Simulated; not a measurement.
# K2ThMo3O12: field gradients as cell or settings change, part 3 of 3

Aim: follow the field gradients at the nuclei of K2ThMo3O12 through further changes. The cell is a refined structure from the COD. Its positions were relaxed in an earlier run. Planned: z stretched by -4 %; atom 7 (Mo) moved by 0.15 Å; atom 25 (O) moved by 0.15 Å.

DFT, PBE, plane-wave PAW, default files, scalar-relativistic.

## (4) Atom 25 (O) moved by 0.15 Å

File input.yaml:

```yaml
crystal:
  lattice:
    - [8.8245, -6.0715, 0.0]
    - [8.8245, 6.0715, 0.0]
    - [-1.4578505903, 0.0, 5.167077036]
  atoms:
    - { symbol: K, position: [0.7894477936, 0.5451293987, 0.4228644323] }
    - { symbol: K, position: [0.4548706013, 0.2105522064, 0.0771355677] }
    - { symbol: K, position: [0.2105522064, 0.4548706013, 0.5771355677] }
    - { symbol: K, position: [0.5451293987, 0.7894477936, 0.9228644323] }
    - { symbol: Th, position: [0.1283779527, 0.8716220473, 0.75] }
    - { symbol: Th, position: [0.8716220473, 0.1283779527, 0.25] }
    - { symbol: Mo, position: [0.3573240343, 0.6426759657, 0.25] }
    - { symbol: Mo, position: [0.6426759657, 0.3573240343, 0.75] }
    - { symbol: Mo, position: [0.9541028511, 0.7319014771, 0.1017025079] }
    - { symbol: Mo, position: [0.2680985229, 0.0458971489, 0.3982974921] }
    - { symbol: Mo, position: [0.0458971489, 0.2680985229, 0.8982974921] }
    - { symbol: Mo, position: [0.7319014771, 0.9541028511, 0.6017025079] }
    - { symbol: O, position: [0.9654656726, 0.8860028246, 0.3485362612] }
    - { symbol: O, position: [0.1139971754, 0.0345343274, 0.1514637388] }
    - { symbol: O, position: [0.0345343274, 0.1139971754, 0.6514637388] }
    - { symbol: O, position: [0.8860028246, 0.9654656726, 0.8485362612] }
    - { symbol: O, position: [0.365587704, 0.4857568791, 0.064555458] }
    - { symbol: O, position: [0.5142431209, 0.634412296, 0.435444542] }
    - { symbol: O, position: [0.634412296, 0.5142431209, 0.935444542] }
    - { symbol: O, position: [0.4857568791, 0.365587704, 0.564555458] }
    - { symbol: O, position: [0.8028471805, 0.7464465379, 0.8884038624] }
    - { symbol: O, position: [0.2535534621, 0.1971528195, 0.6115961376] }
    - { symbol: O, position: [0.1971528195, 0.2535534621, 0.1115961376] }
    - { symbol: O, position: [0.7464465379, 0.8028471805, 0.3884038624] }
    - { symbol: O, position: [0.9957379233, 0.5948589822, 0.2791002038] }
    - { symbol: O, position: [0.4075389629, 0.0066600218, 0.2499297485] }
    - { symbol: O, position: [0.0066600218, 0.4075389629, 0.7499297485] }
    - { symbol: O, position: [0.5924610371, 0.9933399782, 0.7500702515] }
    - { symbol: O, position: [0.2304080401, 0.6846747529, 0.460776627] }
    - { symbol: O, position: [0.3153252471, 0.7695919599, 0.039223373] }
    - { symbol: O, position: [0.7695919599, 0.3153252471, 0.539223373] }
    - { symbol: O, position: [0.6846747529, 0.2304080401, 0.960776627] }
    - { symbol: O, position: [0.9209751072, 0.2975495329, 0.1013028427] }
    - { symbol: O, position: [0.7024504671, 0.0790248928, 0.3986971573] }
    - { symbol: O, position: [0.0790248928, 0.7024504671, 0.8986971573] }
    - { symbol: O, position: [0.2975495329, 0.9209751072, 0.6013028427] }
kpoints:
  mp_grid: { grid: [2, 2, 4] }
scf:
  occupations: { method: fermi_dirac, width: 0.02 }
hamiltonian:
  xc: pbe
  pseudopotentials: { kind: paw }
output:
  forces: true
  stress: true
  populations: true
  efg:
    quadrupole_moments_barn: { K: 0.0603, Mo: -0.022, O: -0.02558 }
    contact_densities: true
  write_density: true
  write_potential: true
  elf: true
  volumetric_format: npy
```

On the command line:

```
$ dft run input.yaml --threads 1 --pin off --max-ram 3072MiB --backend cpu --events-out ev --progress --plain --runs-dir out
```

Log:

```text
Warning: RAYON_NUM_THREADS=1 ignored (pool sized by the plan → 1); use --threads N
Th: projections on atomic orbitals take those of the free atom [Xe 4f14 5d10] 5f0 6s2 6p6 6d2 7s2, of charge +0.00 (hamiltonian.pseudopotentials.projection_atoms); the dataset's partial waves leave at most 9.8e-5 of an orbital's norm unspanned inside its sphere
Mo, Th: output.efg is read without spin–orbit coupling, which moves field gradients at and beside such atoms by some per cent and up to a factor of two; PAW files take it under magnetization.noncollinear and magnetization.spin_orbit
[... 11 set-up lines as earlier in the session ...]
Crystal: 36 atoms, lattice volume = 553.683 Å³
Basis set: ecut = 420 eV, 10805 PW (Γ), exchange–correlation on 144×144×72 points (8 copies of the dense FFT grid, shifted against one another)
Bands: 180, of which v1, the nominal top of the filled ones, is band 144 counted from 1 (143 counted from 0)
[... 2 set-up lines as earlier in the session ...]
k-points: 12 of 16 (time reversal used)
[... 12 set-up lines as earlier in the session ...]
SCF iter   1: F=—  HF=-75999.911768 eV  |F-HF|=—  |Δ(HF+E_count)|=         —  Δρ=3.05e-3  dr2=5.69e-2  ethr=1.77e-3  ⟨swp⟩=6.3  Hψ=7955  notcnv=0  defer=130
preconditioner: auto → Resta (q_TF=auto, 2.447 Å⁻¹)  ε∞=5.2  [insulator: Δε(μ)=3.501 eV  Ē_g=11.619 eV  σ=0.020 eV  W_gap=1.00  n_scr=134 (ndim 8)  ℏωp=23.8 eV  f_vac=0.100  D(μ)=0.00/eV (n_scr^D=0)  ε∞_Penn≈5.2]
SCF iter   2: F=—  HF=-75999.912498 eV  |F-HF|=—  |Δ(HF+E_count)|=   7.30e-4  Δρ=1.78e-3  dr2=1.34e-2  ethr=1.97e-5  ⟨swp⟩=2.0  Hψ=3918  notcnv=0  defer=366
SCF iter   3: F=—  HF=-75999.913611 eV  |F-HF|=—  |Δ(HF+E_count)|=   1.11e-3  Δρ=8.71e-4  dr2=5.69e-3  ethr=4.65e-6  ⟨swp⟩=2.4  Hψ=3105  notcnv=0  defer=366
[... 4 lines left out ...]
SCF iter   8: F=—  HF=-75999.914769 eV  |F-HF|=—  |Δ(HF+E_count)|=   1.29e-6  Δρ=1.52e-5  dr2=1.27e-6  ethr=7.96e-9  ⟨swp⟩=2.0  Hψ=2998  notcnv=0  defer=366
SCF iter   9: F=—  HF=-75999.914770 eV  |F-HF|=—  |Δ(HF+E_count)|=   1.12e-6  Δρ=1.27e-5  dr2=9.62e-7  ethr=4.43e-10  ⟨swp⟩=2.0  Hψ=3162  notcnv=0  defer=366
SCF iter  10: F=-75999.914771 eV  HF=-75999.914770 eV  |F-HF|=5.69e-8  |Δ(HF+E_count)|=   5.30e-8  Δρ=2.77e-6  dr2=3.84e-8  ethr=3.47e-11  ⟨swp⟩=13.2  Hψ=17334  notcnv=0
SCF 1 converged in 10 iterations: F = -75999.914771 eV  dr2 = 3.84e-8
SCF converged after 10 iterations
Free energy (F): -75999.914771 eV
Harris-Foulkes:  -75999.914770 eV  (|F-HF|=5.69e-8)
Internal energy: -75999.914771 eV  (E = F + TS)
E sigma→0 (E₀):  -75999.914771 eV
Fermi energy:    7.243562 eV
--- Per-component energies (eV) ---
[... 14 lines left out ...]
--- Forces (eV/Å), atoms counted from 1 ---
  atom   1  K      0.00361134    -0.00785533    -0.00585109
  atom   2  K      0.00053317     0.00787214     0.00093679
  atom   3  K      0.00433123    -0.04361445     0.02352747
  atom   4  K     -0.01250537     0.00675098     0.00003274
  atom   5  Th     0.02897302    -0.06384027    -0.03387189
  atom   6  Th     0.03995832     0.05809042     0.00013346
  atom   7  Mo    -0.02906001    -0.00758570     0.04281502
  atom   8  Mo     0.00240456     0.01794220    -0.00625595
  atom   9  Mo    -1.18143051    -1.30330861     1.47310986
  atom  10  Mo     0.02204644     0.01765832     0.01504225
  atom  11  Mo     0.01800374    -0.00354952     0.04577507
  atom  12  Mo    -0.01881945     0.01767651    -0.09074840
  atom  13  O     -0.04559818     0.00084905    -0.26175908
  atom  14  O     -0.01950379    -0.00216836    -0.01289699
  atom  15  O     -0.02390080    -0.01242646    -0.01561807
  atom  16  O     -0.00551029    -0.03635154     0.01022819
  atom  17  O      0.00035086    -0.00178413     0.00508620
  atom  18  O      0.00573370    -0.00314215     0.00269648
  atom  19  O      0.00198457     0.00320613    -0.00530191
  atom  20  O      0.00853086    -0.01072251     0.00535600
  atom  21  O      0.02765934    -0.18818291     0.16282604
  atom  22  O     -0.02039590    -0.01279120    -0.00648970
  atom  23  O     -0.02018071    -0.00130439    -0.01209580
  atom  24  O      0.02204103     0.08571094     0.02980805
  atom  25  O      1.35195784     1.41916370    -1.62875241
  atom  26  O      0.00202587    -0.00448873    -0.00027854
  atom  27  O      0.01640750     0.03858445     0.05891038
  atom  28  O     -0.01104085    -0.00748231     0.01343535
  atom  29  O      0.09001235    -0.01876089     0.00852010
  atom  30  O      0.00770441     0.03565493    -0.03092524
  atom  31  O     -0.00139717    -0.01280607    -0.00871583
  atom  32  O     -0.01042653    -0.01503037     0.01146944
  atom  33  O     -0.00984261    -0.01032519    -0.00859036
  atom  34  O      0.00024749    -0.00868041     0.00195329
  atom  35  O     -0.23266417     0.06397343     0.20943685
  atom  36  O     -0.01224233     0.00306962     0.00705672
  max |Σ_I F_I| component: 4.51e-6 eV/Å
--- Stress (GPa, compression-positive) ---
        1.841733      -0.421249       0.295363
       -0.421249       1.776194       0.304938
        0.295363       0.304938       1.686704
  P = ⅓ Tr σ = 1.7682 GPa (17.682 kbar)
--- PAW observables at the nuclei: V_zz in 10²¹ V/m², potentials from the cell's mean, atoms counted from 1 ---
  atom   1  K  V_zz =    +1.340879   η = 0.3951   by run symmetry: allowed   C_q = +1.9551 MHz
            electrostatic potential = -2068.601980 V   contact ρ = 34766.649017 e/Å³
  atom   2  K  V_zz =    +1.200455   η = 0.6867   by run symmetry: allowed   C_q = +1.7503 MHz
            electrostatic potential = -2068.540613 V   contact ρ = 34766.625923 e/Å³
  atom   3  K  V_zz =    +1.442321   η = 0.6946   by run symmetry: allowed   C_q = +2.1030 MHz
            electrostatic potential = -2068.641056 V   contact ρ = 34766.664668 e/Å³
  atom   4  K  V_zz =    +1.181243   η = 0.6524   by run symmetry: allowed   C_q = +1.7223 MHz
            electrostatic potential = -2068.526540 V   contact ρ = 34766.625416 e/Å³
  atom   5  Th V_zz =   -17.132585   η = 0.9070   by run symmetry: allowed
            electrostatic potential = -20410.616852 V   contact ρ = 31074690.029421 e/Å³
  atom   6  Th V_zz =   -16.701310   η = 0.9468   by run symmetry: allowed
            electrostatic potential = -20410.635288 V   contact ρ = 31074690.605768 e/Å³
  atom   7  Mo V_zz =    +2.367148   η = 0.9007   by run symmetry: allowed   C_q = -1.2592 MHz
            electrostatic potential = -6346.823986 V   contact ρ = 595300.043843 e/Å³
  atom   8  Mo V_zz =    +2.338461   η = 0.9279   by run symmetry: allowed   C_q = -1.2440 MHz
            electrostatic potential = -6346.814504 V   contact ρ = 595300.042453 e/Å³
  atom   9  Mo V_zz =    -6.896531   η = 0.9270   by run symmetry: allowed   C_q = +3.6687 MHz
            electrostatic potential = -6346.250159 V   contact ρ = 595295.281748 e/Å³
  atom  10  Mo V_zz =    +6.238361   η = 0.7257   by run symmetry: allowed   C_q = -3.3185 MHz
            electrostatic potential = -6346.464866 V   contact ρ = 595298.313389 e/Å³
  atom  11  Mo V_zz =    +6.228586   η = 0.7264   by run symmetry: allowed   C_q = -3.3133 MHz
            electrostatic potential = -6346.468591 V   contact ρ = 595298.329482 e/Å³
  atom  12  Mo V_zz =    +6.276385   η = 0.7317   by run symmetry: allowed   C_q = -3.3388 MHz
            electrostatic potential = -6346.462126 V   contact ρ = 595298.274268 e/Å³
  atom  13  O  V_zz =    +3.807273   η = 0.2082   by run symmetry: allowed   C_q = -2.3549 MHz
            electrostatic potential = -622.201481 V   contact ρ = 2157.869057 e/Å³
  atom  14  O  V_zz =    +3.600008   η = 0.2429   by run symmetry: allowed   C_q = -2.2267 MHz
            electrostatic potential = -622.272274 V   contact ρ = 2157.796131 e/Å³
  atom  15  O  V_zz =    +3.606107   η = 0.2457   by run symmetry: allowed   C_q = -2.2305 MHz
            electrostatic potential = -622.273710 V   contact ρ = 2157.791421 e/Å³
  atom  16  O  V_zz =    +3.561442   η = 0.2185   by run symmetry: allowed   C_q = -2.2028 MHz
            electrostatic potential = -622.256365 V   contact ρ = 2157.800676 e/Å³
  atom  17  O  V_zz =    -2.095669   η = 0.1833   by run symmetry: allowed   C_q = +1.2962 MHz
            electrostatic potential = -622.891149 V   contact ρ = 2160.212304 e/Å³
  atom  18  O  V_zz =    -2.118871   η = 0.1964   by run symmetry: allowed   C_q = +1.3106 MHz
            electrostatic potential = -622.887469 V   contact ρ = 2160.206864 e/Å³
  atom  19  O  V_zz =    -2.123748   η = 0.1874   by run symmetry: allowed   C_q = +1.3136 MHz
            electrostatic potential = -622.881707 V   contact ρ = 2160.209707 e/Å³
  atom  20  O  V_zz =    -2.118010   η = 0.1832   by run symmetry: allowed   C_q = +1.3100 MHz
            electrostatic potential = -622.883497 V   contact ρ = 2160.220447 e/Å³
  atom  21  O  V_zz =    -2.178944   η = 0.4559   by run symmetry: allowed   C_q = +1.3477 MHz
            electrostatic potential = -622.556861 V   contact ρ = 2160.301633 e/Å³
  atom  22  O  V_zz =    -2.354856   η = 0.3714   by run symmetry: allowed   C_q = +1.4565 MHz
            electrostatic potential = -622.680714 V   contact ρ = 2160.213516 e/Å³
  atom  23  O  V_zz =    -2.348759   η = 0.3778   by run symmetry: allowed   C_q = +1.4528 MHz
            electrostatic potential = -622.684700 V   contact ρ = 2160.210287 e/Å³
  atom  24  O  V_zz =    -2.336305   η = 0.3581   by run symmetry: allowed   C_q = +1.4451 MHz
            electrostatic potential = -622.680716 V   contact ρ = 2160.255100 e/Å³
  atom  25  O  V_zz =    -2.965081   η = 0.5778   by run symmetry: allowed   C_q = +1.8340 MHz
            electrostatic potential = -622.787532 V   contact ρ = 2160.507736 e/Å³
  atom  26  O  V_zz =    -2.247378   η = 0.2475   by run symmetry: allowed   C_q = +1.3901 MHz
            electrostatic potential = -622.617823 V   contact ρ = 2160.481580 e/Å³
  atom  27  O  V_zz =    -2.255044   η = 0.2286   by run symmetry: allowed   C_q = +1.3948 MHz
            electrostatic potential = -622.618144 V   contact ρ = 2160.488689 e/Å³
  atom  28  O  V_zz =    -2.269545   η = 0.2465   by run symmetry: allowed   C_q = +1.4038 MHz
            electrostatic potential = -622.609215 V   contact ρ = 2160.481660 e/Å³
  atom  29  O  V_zz =    +3.398674   η = 0.6957   by run symmetry: allowed   C_q = -2.1022 MHz
            electrostatic potential = -622.691878 V   contact ρ = 2158.358366 e/Å³
  atom  30  O  V_zz =    +3.400504   η = 0.6514   by run symmetry: allowed   C_q = -2.1033 MHz
            electrostatic potential = -622.667491 V   contact ρ = 2158.298272 e/Å³
  atom  31  O  V_zz =    +3.409583   η = 0.6554   by run symmetry: allowed   C_q = -2.1089 MHz
            electrostatic potential = -622.670709 V   contact ρ = 2158.309037 e/Å³
  atom  32  O  V_zz =    +3.408437   η = 0.6583   by run symmetry: allowed   C_q = -2.1082 MHz
            electrostatic potential = -622.668361 V   contact ρ = 2158.303405 e/Å³
  atom  33  O  V_zz =    +2.996550   η = 0.9357   by run symmetry: allowed   C_q = -1.8534 MHz
            electrostatic potential = -622.467443 V   contact ρ = 2158.739662 e/Å³
  atom  34  O  V_zz =    +3.003511   η = 0.9410   by run symmetry: allowed   C_q = -1.8577 MHz
            electrostatic potential = -622.451550 V   contact ρ = 2158.736356 e/Å³
  atom  35  O  V_zz =    -3.070764   η = 0.9374   by run symmetry: allowed   C_q = +1.8993 MHz
            electrostatic potential = -622.370470 V   contact ρ = 2158.857057 e/Å³
  atom  36  O  V_zz =    +2.996589   η = 0.9443   by run symmetry: allowed   C_q = -1.8535 MHz
            electrostatic potential = -622.459686 V   contact ρ = 2158.730879 e/Å³
--- Band table (eV; the first three rows and the last of 12) ---
[... 4 lines left out ...]
--- Löwdin populations: 36 sites ---
  site symbol       q [e]
     0      K      8.2053
     1      K      8.2045
     2      K      8.2051
     3      K      8.2046
     4     Th     10.8194
     5     Th     10.8232
     6     Mo     12.3718
     7     Mo     12.3711
     8     Mo     12.3881
     9     Mo     12.3878
    10     Mo     12.3872
    11     Mo     12.3887
    12      O      6.6034
    13      O      6.6140
    14      O      6.6144
    15      O      6.6147
    16      O      6.5735
    17      O      6.5740
    18      O      6.5736
    19      O      6.5728
    20      O      6.5630
    21      O      6.5722
    22      O      6.5722
    23      O      6.5696
    24      O      6.5788
    25      O      6.5319
    26      O      6.5315
    27      O      6.5322
    28      O      6.5934
    29      O      6.5977
    30      O      6.5969
    31      O      6.5974
    32      O      6.5681
    33      O      6.5688
    34      O      6.5572
    35      O      6.5690
  spilling = 0.004871 (of n_electrons = 288.000000)
```

Run time: 94 s. Hardware: 1 thread of an x86-64 CPU, shared host; peak memory 1.4 GiB.

At the end: gap on the mesh 3.46 eV, largest force 2.548 eV/Å, pressure 1.8 GPa.

Against step 1 (V_zz in 10²¹ V/m²; 10 of 35 rows, with the four largest changes of size):

```
site  atoms  V_zz, PBE relaxed  V_zz, moved  η, PBE relaxed  η, moved
   K      1               1.20         1.34            0.69      0.40
   K      2               1.20         1.20            0.69      0.69
   K      3               1.20         1.44            0.69      0.69
   K      4               1.20         1.18            0.69      0.65
  Th      5             -16.72       -17.13            0.94      0.91
  Th      6             -16.72       -16.70            0.94      0.95
 Mo7      7               2.33         2.37            0.93      0.90
 Mo7      8               2.33         2.34            0.93      0.93
 Mo9      9               6.24        -6.90            0.72      0.93
 O25     25              -2.24        -2.97            0.25      0.58
```

The sizes of the gradients above 0.15 moved by 0.4 % in the median, 32 % at the site that moves most (small gradients counted from 0.15; O25, -2.24 to -2.97), with a change of sign at Mo9, O33.

Density in a lattice plane of the grid's cell (edges 10.71 and 10.71 Å, at 0.077 of the third edge), which holds K and Mo and O.

Values in e/Å³, 12 rows by 12 columns:
```
0.06 0.09 0.18 0.08 0.06 0.13 0.08 0.03 0.01 0.02 0.04 0.11
0.14 0.06 0.06 0.72 0.88 0.06 0.46 0.59 0.04 0.09 0.19 0.40
3.22 0.40 0.09 0.65 5.48 0.29 0.12 0.55 0.07 0.11 0.52 5.73
2.51 0.32 0.13 0.14 0.79 0.19 0.03 0.04 0.02 0.02 0.09 0.97
0.29 0.07 0.03 0.13 0.86 0.28 0.04 0.22 0.23 0.02 0.01 0.13
0.08 0.03 0.01 0.12 5.24 2.03 0.05 0.18 0.74 0.09 0.01 0.02
0.05 0.04 0.02 0.02 0.37 0.89 0.06 0.03 0.10 0.05 0.08 0.09
0.45 0.35 0.59 0.09 0.04 0.14 0.03 0.06 0.19 0.07 0.49 4.01
0.84 0.65 5.05 1.79 0.15 3.23 1.48 0.10 1.36 0.59 0.20 2.89
0.12 0.10 0.27 0.41 0.06 1.61 2.90 0.11 0.18 0.48 0.76 0.28
0.19 1.34 0.24 0.05 0.08 0.07 0.11 0.04 0.03 0.09 0.81 0.66
0.11 1.88 1.17 0.08 0.20 0.35 0.03 0.01 0.02 0.02 0.12 0.24
```
Columns run along the first of these edges and rows up along the second, over one cell in 12 and 12 even steps from the bottom left corner. Atoms in the plane (fractional): K at (0.45, 0.21), Mo at (0.95, 0.73), O at (0.37, 0.49), O at (0.92, 0.30).

ELF in the same plane.

Ten even steps from '0' (0.00) to '9' (0.88):
```
015763002663000000000110
000000110010021000000000
000002787201687200121000
123104888920799600253376
726501786960288600154576
835720146751002100023277
512420023210000000000124
421000122210015751000134
541000478741017985000025
100000597496005897200000
000000279898101565100000
000010015786100011004652
101575100000001331018997
422789811787303787307948
622676941999931799711788
410389950896980388622236
000025520299981023248840
178620000003630000048971
189983025640000000014541
069995126885000000000110
```
Columns run along the first of these edges and rows up along the second, over one cell in 24 and 20 even steps from the bottom left corner. Atoms in the plane (fractional): K at (0.45, 0.21), Mo at (0.95, 0.73), O at (0.37, 0.49), O at (0.92, 0.30).

Both are smooth fields of the valence electrons: close to the nuclei they are not physical.

Outside the cores ELF peaks at 0.87 beside O, off the lines to its neighbours, 0.6 Å from O; 0.87 in the shell around O, 0.6 Å from O.

## (5) From gradients to spectra (values of step 4)

These are for the changed cell of step 4 (atom 25 (O) moved by 0.15 Å, ions not relaxed; gap on the mesh 3.46 eV, largest force 2.548 eV/Å, pressure 1.8 GPa).

⁹⁵Mo (I = 5/2, Q = -22.00 mb) at 9.40 T, Larmor frequency 26.2 MHz. Second-order quadrupolar shifts of the central transition; chemical shifts are not computed, so all sites share one zero.

```
site  count  C_Q (MHz)     η  ν_Q (MHz)  δ_QIS (ppm)
 Mo7      1      -1.26  0.90      0.189        -17.6
 Mo8      1      -1.24  0.93      0.187        -17.4
 Mo9      1       3.67  0.93      0.550       -151.3
Mo10      1      -3.32  0.73      0.498       -113.1
Mo11      1      -3.31  0.73      0.497       -112.8
Mo12      1      -3.34  0.73      0.501       -114.8
```

⁹⁵Mo central transition, under fast magic-angle spinning:

kHz, intensity and a bar:
```
     -9.1          0 
     -8.4          2 
     -7.6          2 #
     -6.9          4 #
     -6.2          8 ##
     -5.5         12 ####
     -4.7         20 ######
     -4.0         30 #########
     -3.3         40 ############
     -2.6         35 ###########
     -1.8         23 #######
     -1.1         33 ##########
     -0.4        100 ##############################
      0.3          6 ##
```

## (6) Results

The summary covers parts 1 to 3.

```
                                           quantity                                                                                                                                                                  value
                                     state (step 1)                                                                                                    gap on the mesh 3.57 eV, largest force 0.012 eV/Å, pressure 2.3 GPa
                   V_zz by site, step 1 (10²¹ V/m²)                                                                                                    Th -16.72, Mo9 6.24, O13 3.60, K 1.20 (the largest of each element)
                        largest C_Q in size, step 1                                                                                                                                                  3.32 MHz, ⁹⁵Mo at Mo9
        step 2 (z stretched by -4 %) against step 1                     9 % in the median, 66 % at the site that moves most (small gradients counted from 0.15; Mo7, 2.33 to -3.87), with a change of sign at Th, Mo7, Mo9
step 3 (atom 7 (Mo) moved by 0.15 Å) against step 1  1.3 % in the median, over a factor of two at the site that moves most (small gradients counted from 0.15; Mo7, 2.33 to 12.49), with a change of sign at O17, O29, O33
step 4 (atom 25 (O) moved by 0.15 Å) against step 1                      0.4 % in the median, 32 % at the site that moves most (small gradients counted from 0.15; O25, -2.24 to -2.97), with a change of sign at Mo9, O33
```

**Reading.** The largest gradient sits at Th (8 O at 2.33–2.56 Å). Against step 1, step 2 (z stretched by -4 %) moves the gradients by up to 66 % in size at the worst site (9 % in the median). Against step 1, step 4 (atom 25 (O) moved by 0.15 Å) moves the gradients by up to 32 % in size at the worst site (0.4 % in the median). For step 4: at 9.40 T the ⁹⁵Mo line of the largest coupling listed spans about 8.8 kHz under magic-angle spinning and 30 kHz static, from the quadrupolar part alone (no shift anisotropy). Spin–orbit coupling is left out, which shifts gradients on Th by tens of per cent. The gap, too, lacks spin–orbit coupling.

The gaps are Kohn-Sham values of a semilocal functional, not quasiparticle or optical gaps. Such gaps usually fall short of the measured ones.
